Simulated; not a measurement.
# C₂H₁₀GaNO: a spread of methods and bases

Aim: run C₂H₁₀GaNO under a spread of inputs, and see what each costs and gives.

Program: an electronic-structure code, Gaussian basis. Level of theory: the settings change from run to run. These are calculated values, not measurements.

### 1 The relaxed structure

An earlier PBE0-D4 in a triple-zeta def2 set relaxation fixed the geometry.

SMILES `[CH3][Ga-]([CH3])([NH3+])[OH]`, 15 atoms, charge 0, spin multiplicity 1.

Atoms are counted from 1 here; the program's logs count them from 0.

Bond lengths: C1–Ga2 1.977 Å, C1–H6 1.093 Å, C1–H7 1.093 Å, C1–H8 1.094 Å, Ga2–C3 1.983 Å, Ga2–N4 2.159 Å, Ga2–O5 1.848 Å, C3–H9 1.094 Å, C3–H10 1.093 Å, C3–H11 1.094 Å, N4–H12 1.013 Å, N4–H13 1.017 Å, N4–H14 1.013 Å, O5–H15 0.957 Å. Angles: Ga2–C1–H6 110.7°, Ga2–C1–H7 110.8°, Ga2–C1–H8 112.1°, H6–C1–H7 107.3°, H6–C1–H8 107.3°, H7–C1–H8 108.5°, C1–Ga2–C3 125.3°, C1–Ga2–N4 101.7°, C1–Ga2–O5 113.1°, C3–Ga2–N4 104.2°, C3–Ga2–O5 115.3°, N4–Ga2–O5 87.6°, Ga2–C3–H9 111.7°, Ga2–C3–H10 110.8°, Ga2–C3–H11 111.6°, H9–C3–H10 107.4°, H9–C3–H11 108.1°, H10–C3–H11 107.1° and more.

Geometry (Å):

```xyz
15
C2H10GaNO
C    -1.9534    0.5981   -0.0225
Ga    0.0087    0.3875    0.0941
C     1.0068   -0.1605    1.7179
N     0.3603   -1.2150   -1.3095
O     0.9282    1.4978   -1.0622
H    -2.2886    1.4354    0.5947
H    -2.2608    0.8089   -1.0501
H    -2.4847   -0.2934    0.3222
H     2.0524   -0.3871    1.4914
H     0.9999    0.6369    2.4657
H     0.5613   -1.0431    2.1850
H     0.9559   -1.9680   -0.9877
H     0.8672   -0.6621   -1.9969
H    -0.4640   -1.6122   -1.7436
H     1.6890    1.9260   -0.6692
```

### 2 SVWN5/cc-pVDZ

Contents of in.yaml:

```yaml
crystal:
  periodic: [false, false, false]
  atoms:
    - {symbol: C, position_ang: [-1.953399, 0.598088, -0.022520]}
    - {symbol: Ga, position_ang: [0.008651, 0.387475, 0.094117]}
    - {symbol: C, position_ang: [1.006843, -0.160479, 1.717851]}
    - {symbol: N, position_ang: [0.360316, -1.214965, -1.309508]}
    - {symbol: O, position_ang: [0.928228, 1.497803, -1.062224]}
    - {symbol: H, position_ang: [-2.288558, 1.435425, 0.594657]}
    - {symbol: H, position_ang: [-2.260827, 0.808925, -1.050116]}
    - {symbol: H, position_ang: [-2.484711, -0.293415, 0.322221]}
    - {symbol: H, position_ang: [2.052392, -0.387148, 1.491393]}
    - {symbol: H, position_ang: [0.999940, 0.636936, 2.465739]}
    - {symbol: H, position_ang: [0.561321, -1.043126, 2.184958]}
    - {symbol: H, position_ang: [0.955876, -1.968020, -0.987687]}
    - {symbol: H, position_ang: [0.867234, -0.662100, -1.996936]}
    - {symbol: H, position_ang: [-0.463961, -1.612226, -1.743586]}
    - {symbol: H, position_ang: [1.688955, 1.926026, -0.669159]}
basis:
  gaussian: {orbitals: cc-pVDZ}
hamiltonian: {xc: {name: SVWN5}}
```

The run is started by

```sh
$ dft run in.yaml --threads 4 --pin off --events-out ev --progress --plain --max-ram 11315MiB
```

Output:

```text
Functional definition: SVWN5
  name "SVWN5"
  cite "Dirac, Proc. Camb. Phil. Soc. 26, 376 (1930) doi:10.1017/S0305004100016108"
  cite "Slater, Phys. Rev. 81, 385 (1951) doi:10.1103/PhysRev.81.385"
  cite "Vosko, Wilk & Nusair, Can. J. Phys. 58, 1200 (1980) doi:10.1139/p80-159"
  exchange = slater_x
  correlation = vwn5_c
1651 factors; their error is unknown
mean field evaluation 1: about -57997.1632 eV, gradient 1.1e2 eV
mean field evaluation 2: about -57935.9169 eV, gradient 1.9e2 eV
mean field evaluation 4: about -58022.1617 eV, gradient 1.1e1 eV
mean field evaluation 8: about -58022.4126 eV, gradient 2.8e-1 eV
mean field evaluation 16: about -58022.3671 eV, gradient 2.9e-4 eV
mean field -58022.36708315 eV, -2132.2826613329 hartree, gradient 4.8e-5 eV, S^2 0.000000; 0 other end points of the search recorded, 0 dependent functions left out
reference -58022.36712426 eV, -2132.2826628436 hartree; 34, 34 occupied and 99, 99 virtual orbitals, 1651 factors
Total energy: -58022.36712426 eV, -2132.2826628436 hartree
```

Run time: 0.85 s. Hardware: 4 threads of Intel Xeon Platinum 8259CL at 2.50GHz, shared host.

### 3 B97M-V/aug-pcseg-2

Set apart from the defaults: charge -1, multiplicity 2, density fitting with def2-universal-jkfit, the search for lower states set to light.

Changes to in.yaml since step 2:

```diff
@@ -19,3 +19,7 @@
 basis:
-  gaussian: {orbitals: cc-pVDZ}
-hamiltonian: {xc: {name: SVWN5}}
+  gaussian: {orbitals: aug-pcseg-2, fitting: {mean_field: def2-universal-jkfit}}
+total_charge: -1
+magnetization: {spin_polarized: true, initial_magnetization: 1}
+hamiltonian: {xc: {name: B97M-V}}
+scf: {lower_state_search: light}
+output: {forces: true}
```

Launched as before.

Output, cut to the lines that bear on the results:

```text
Functional definition: B97M-V
  name "B97M-V"
  cite "Mardirossian & Head-Gordon, J. Chem. Phys. 142, 074111 (2015) doi:10.1063/1.4907719"
  cite "Becke, J. Chem. Phys. 107, 8554 (1997) doi:10.1063/1.475007"
  cite "Vydrov & Van Voorhis, J. Chem. Phys. 133, 244103 (2010) doi:10.1063/1.3521275"
  # Of w^i u^j: cxij and so on, Table III.
[...]
  gx(w, u) = cx00 + cx01*u + cx02*u^2 + (cx10 + cx11*u)*w
  gss(w, u) = css00 + css02*u^2 + css10*w + (css32*w^3 + css42*w^4)*u^2
  gos(w, u) = cos00 + cos01*u + cos03*u^3 + cos10*w + cos32*w^3*u^2
[...]
      + integral(e_c_pw_mod_opposite_spin*gos(b97_w_opposite, b97_u_opposite)) + vv10(b, c)
750 factors; integrals over basis functions are off by at most 1.1e0 eV
[...]
mean field -58146.47631564 eV, -2136.8435915026 hartree, gradient 3.6e-5 eV, S^2 0.752801; 10 other end points of the search recorded, 0 dependent functions left out
[...]
Atom 5 at    -2.288558     1.435425     0.594657 Å, force    -0.020021    -0.061118    -0.052086 eV/Å
Atom 6 at    -2.260827     0.808925    -1.050116 Å, force     0.025400    -0.058541     0.130911 eV/Å
Atom 7 at    -2.484711    -0.293415     0.322221 Å, force     0.070784     0.103497    -0.074122 eV/Å
Atom 8 at     2.052392    -0.387148     1.491393 Å, force    -0.147075     0.010817     0.019100 eV/Å
Atom 9 at     0.999940     0.636936     2.465739 Å, force     0.027811    -0.067077    -0.022738 eV/Å
Atom 10 at     0.561321    -1.043126     2.184958 Å, force     0.071375     0.076756    -0.058543 eV/Å
Atom 11 at     0.955876    -1.968020    -0.987687 Å, force    -0.002468    -0.064079    -0.095266 eV/Å
Atom 12 at     0.867234    -0.662100    -1.996936 Å, force    -0.025516    -0.218468    -0.032733 eV/Å
Atom 13 at    -0.463961    -1.612226    -1.743586 Å, force     0.060121    -0.097381    -0.062546 eV/Å
Atom 14 at     1.688955     1.926026    -0.669159 Å, force    -0.058005    -0.065256    -0.026002 eV/Å
Dipole moment:    -0.031422     0.333253     0.198649 e Å
```

It took 5.3 min on 4 threads of Intel Xeon Platinum 8259CL at 2.50GHz, shared host; peak memory 2.8 GiB.

Largest force 0.402 eV/Å, ⟨S²⟩ 0.753.

### 4 SVWN5/cc-pVTZ

This run has finite nuclei, a point charge of 0.50 e beside it, high accuracy, the search for lower states set to full.

Changes to in.yaml since step 3:

```diff
@@ -19,7 +19,6 @@
 basis:
-  gaussian: {orbitals: aug-pcseg-2, fitting: {mean_field: def2-universal-jkfit}}
-total_charge: -1
-magnetization: {spin_polarized: true, initial_magnetization: 1}
-hamiltonian: {xc: {name: B97M-V}}
-scf: {lower_state_search: light}
+  gaussian: {orbitals: cc-pVTZ, nuclear_model: gaussian, point_charges: [{charge: 0.50, position_ang: [5.694, 0.208, 0.677]}]}
+hamiltonian: {xc: {name: SVWN5}}
+accuracy: high
+scf: {lower_state_search: full}
 output: {forces: true}
```

Launched as before.

Output, cut to the lines that bear on the results:

```text
Functional definition: SVWN5
  name "SVWN5"
  cite "Dirac, Proc. Camb. Phil. Soc. 26, 376 (1930) doi:10.1017/S0305004100016108"
  cite "Slater, Phys. Rev. 81, 385 (1951) doi:10.1103/PhysRev.81.385"
  cite "Vosko, Wilk & Nusair, Can. J. Phys. 58, 1200 (1980) doi:10.1139/p80-159"
[...]
5503 factors; integrals over basis functions are off by at most 1.9e-8 eV
[...]
mean field -58026.90096716 eV, -2132.4492784971 hartree, gradient 5.2e-8 eV, S^2 0.000000; 0 other end points of the search recorded, 0 dependent functions left out
[...]
reference -58026.90097207 eV, -2132.4492786774 hartree; 34, 34 occupied and 269, 269 virtual orbitals, 5503 factors
Total energy: -58026.90097207 eV, -2132.4492786774 hartree
Atom 0 at    -1.953399     0.598088    -0.022520 Å, force     0.596669    -0.081430     0.025987 eV/Å
[...]
Atom 5 at    -2.288558     1.435425     0.594657 Å, force    -0.040457     0.192706     0.140833 eV/Å
Atom 6 at    -2.260827     0.808925    -1.050116 Å, force    -0.024627     0.052266    -0.238811 eV/Å
Atom 7 at    -2.484711    -0.293415     0.322221 Å, force    -0.081091    -0.203614     0.083421 eV/Å
Atom 8 at     2.052392    -0.387148     1.491393 Å, force     0.277583    -0.087616    -0.070702 eV/Å
Atom 9 at     0.999940     0.636936     2.465739 Å, force    -0.025040     0.196712     0.151241 eV/Å
Atom 10 at     0.561321    -1.043126     2.184958 Å, force    -0.104721    -0.191723     0.071924 eV/Å
Atom 11 at     0.955876    -1.968020    -0.987687 Å, force     0.239621    -0.340733     0.186401 eV/Å
Atom 12 at     0.867234    -0.662100    -1.996936 Å, force     0.218784     0.369914    -0.296973 eV/Å
Atom 13 at    -0.463961    -1.612226    -1.743586 Å, force    -0.429384    -0.151774    -0.166390 eV/Å
Atom 14 at     1.688955     1.926026    -0.669159 Å, force     0.414589     0.318874     0.262037 eV/Å
Dipole moment:     0.024123    -0.740624    -0.265917 e Å
```

It took 28 s on 4 threads of Intel Xeon Platinum 8259CL at 2.50GHz, shared host; peak memory 2.8 GiB.

Largest force 0.763 eV/Å, dipole 3.78 D.

### 5 wB97/x2c-TZVPPall

Changes to in.yaml since step 4:

```diff
@@ -19,6 +19,4 @@
 basis:
-  gaussian: {orbitals: cc-pVTZ, nuclear_model: gaussian, point_charges: [{charge: 0.50, position_ang: [5.694, 0.208, 0.677]}]}
-hamiltonian: {xc: {name: SVWN5}}
-accuracy: high
-scf: {lower_state_search: full}
+  gaussian: {orbitals: x2c-TZVPPall}
+hamiltonian: {xc: {name: wB97}}
 output: {forces: true}
```

The command is unchanged.

Output, cut to the lines that bear on the results:

```text
Functional definition: wB97
  name "wB97"
  cite "Chai & Head-Gordon, J. Chem. Phys. 128, 084106 (2008) doi:10.1063/1.2834918"
  cite "Becke, J. Chem. Phys. 107, 8554 (1997) doi:10.1063/1.475007"
[...]
  # The coefficients of nought are those of the uniform gas.
[...]
      + integral(e_c_pw_opposite_spin*poly(b97_u_opposite, 1, cos1, cos2, cos3, cos4))
1618 factors; their error is unknown
529 factors; integrals over basis functions are off by at most 1.7e-5 eV
[...]
mean field -58681.32398920 eV, -2156.4988809731 hartree, gradient 3.0e-5 eV, S^2 0.000000; 0 other end points of the search recorded, 0 dependent functions left out
[...]
reference -58681.32397681 eV, -2156.4988805176 hartree; 34, 34 occupied and 278, 278 virtual orbitals, 1618 factors
Total energy: -58681.32397681 eV, -2156.4988805176 hartree
Relativity: scalar
[...]
Atom 5 at    -2.288558     1.435425     0.594657 Å, force     0.004434    -0.014392    -0.011310 eV/Å
Atom 6 at    -2.260827     0.808925    -1.050116 Å, force     0.006618    -0.006542     0.013541 eV/Å
Atom 7 at    -2.484711    -0.293415     0.322221 Å, force     0.013087     0.007176    -0.005683 eV/Å
Atom 8 at     2.052392    -0.387148     1.491393 Å, force    -0.015082     0.001796     0.000332 eV/Å
Atom 9 at     0.999940     0.636936     2.465739 Å, force     0.000759    -0.013526    -0.014255 eV/Å
Atom 10 at     0.561321    -1.043126     2.184958 Å, force     0.004488     0.012886    -0.013435 eV/Å
Atom 11 at     0.955876    -1.968020    -0.987687 Å, force    -0.016964     0.015092    -0.024915 eV/Å
Atom 12 at     0.867234    -0.662100    -1.996936 Å, force    -0.021045    -0.040278     0.011087 eV/Å
Atom 13 at    -0.463961    -1.612226    -1.743586 Å, force     0.035255     0.004263     0.005402 eV/Å
Atom 14 at     1.688955     1.926026    -0.669159 Å, force    -0.062457    -0.016456    -0.068323 eV/Å
Dipole moment:     0.174045    -0.771826    -0.221083 e Å
```

Run time: 11 s. Hardware: 4 threads of Intel Xeon Platinum 8259CL at 2.50GHz, shared host; peak memory 0.8 GiB.

Largest force 0.341 eV/Å, dipole 3.95 D.

### 6 B3LYP5/aug-cc-pVDZ

Set apart from the defaults: a grid of angular degree 47.

Changes to in.yaml since step 5:

```diff
@@ -19,4 +19,3 @@
 basis:
-  gaussian: {orbitals: x2c-TZVPPall}
-hamiltonian: {xc: {name: wB97}}
-output: {forces: true}
+  gaussian: {orbitals: aug-cc-pVDZ, final_grid: {core_spheres: 20, valence_spheres: 16, degree: 47}}
+hamiltonian: {xc: {name: B3LYP5}}
```

Same command.

Output, cut to the lines that bear on the results:

```text
Functional definition: B3LYP5
  name "B3LYP5"
  cite "Stephens, Devlin, Chabalowski & Frisch, J. Phys. Chem. 98, 11623 (1994) doi:10.1021/j100096a001"
  cite "Becke, Phys. Rev. A 38, 3098 (1988) doi:10.1103/PhysRevA.38.3098"
  cite "Lee, Yang & Parr, Phys. Rev. B 37, 785 (1988) doi:10.1103/PhysRevB.37.785"
  cite "Vosko, Wilk & Nusair, Can. J. Phys. 58, 1200 (1980) doi:10.1139/p80-159"
[...]
2035 factors; their error is unknown
[...]
mean field -58148.50891969 eV, -2136.9182883237 hartree, gradient 1.1e-5 eV, S^2 0.000000; 0 other end points of the search recorded, 0 dependent functions left out
reference -58148.50932887 eV, -2136.9183033606 hartree; 34, 34 occupied and 184, 184 virtual orbitals, 2035 factors
Total energy: -58148.50932887 eV, -2136.9183033606 hartree
```

It took 7 s on 4 threads of Intel Xeon Platinum 8259CL at 2.50GHz, shared host.

(Part 1 of 2 ends here.)
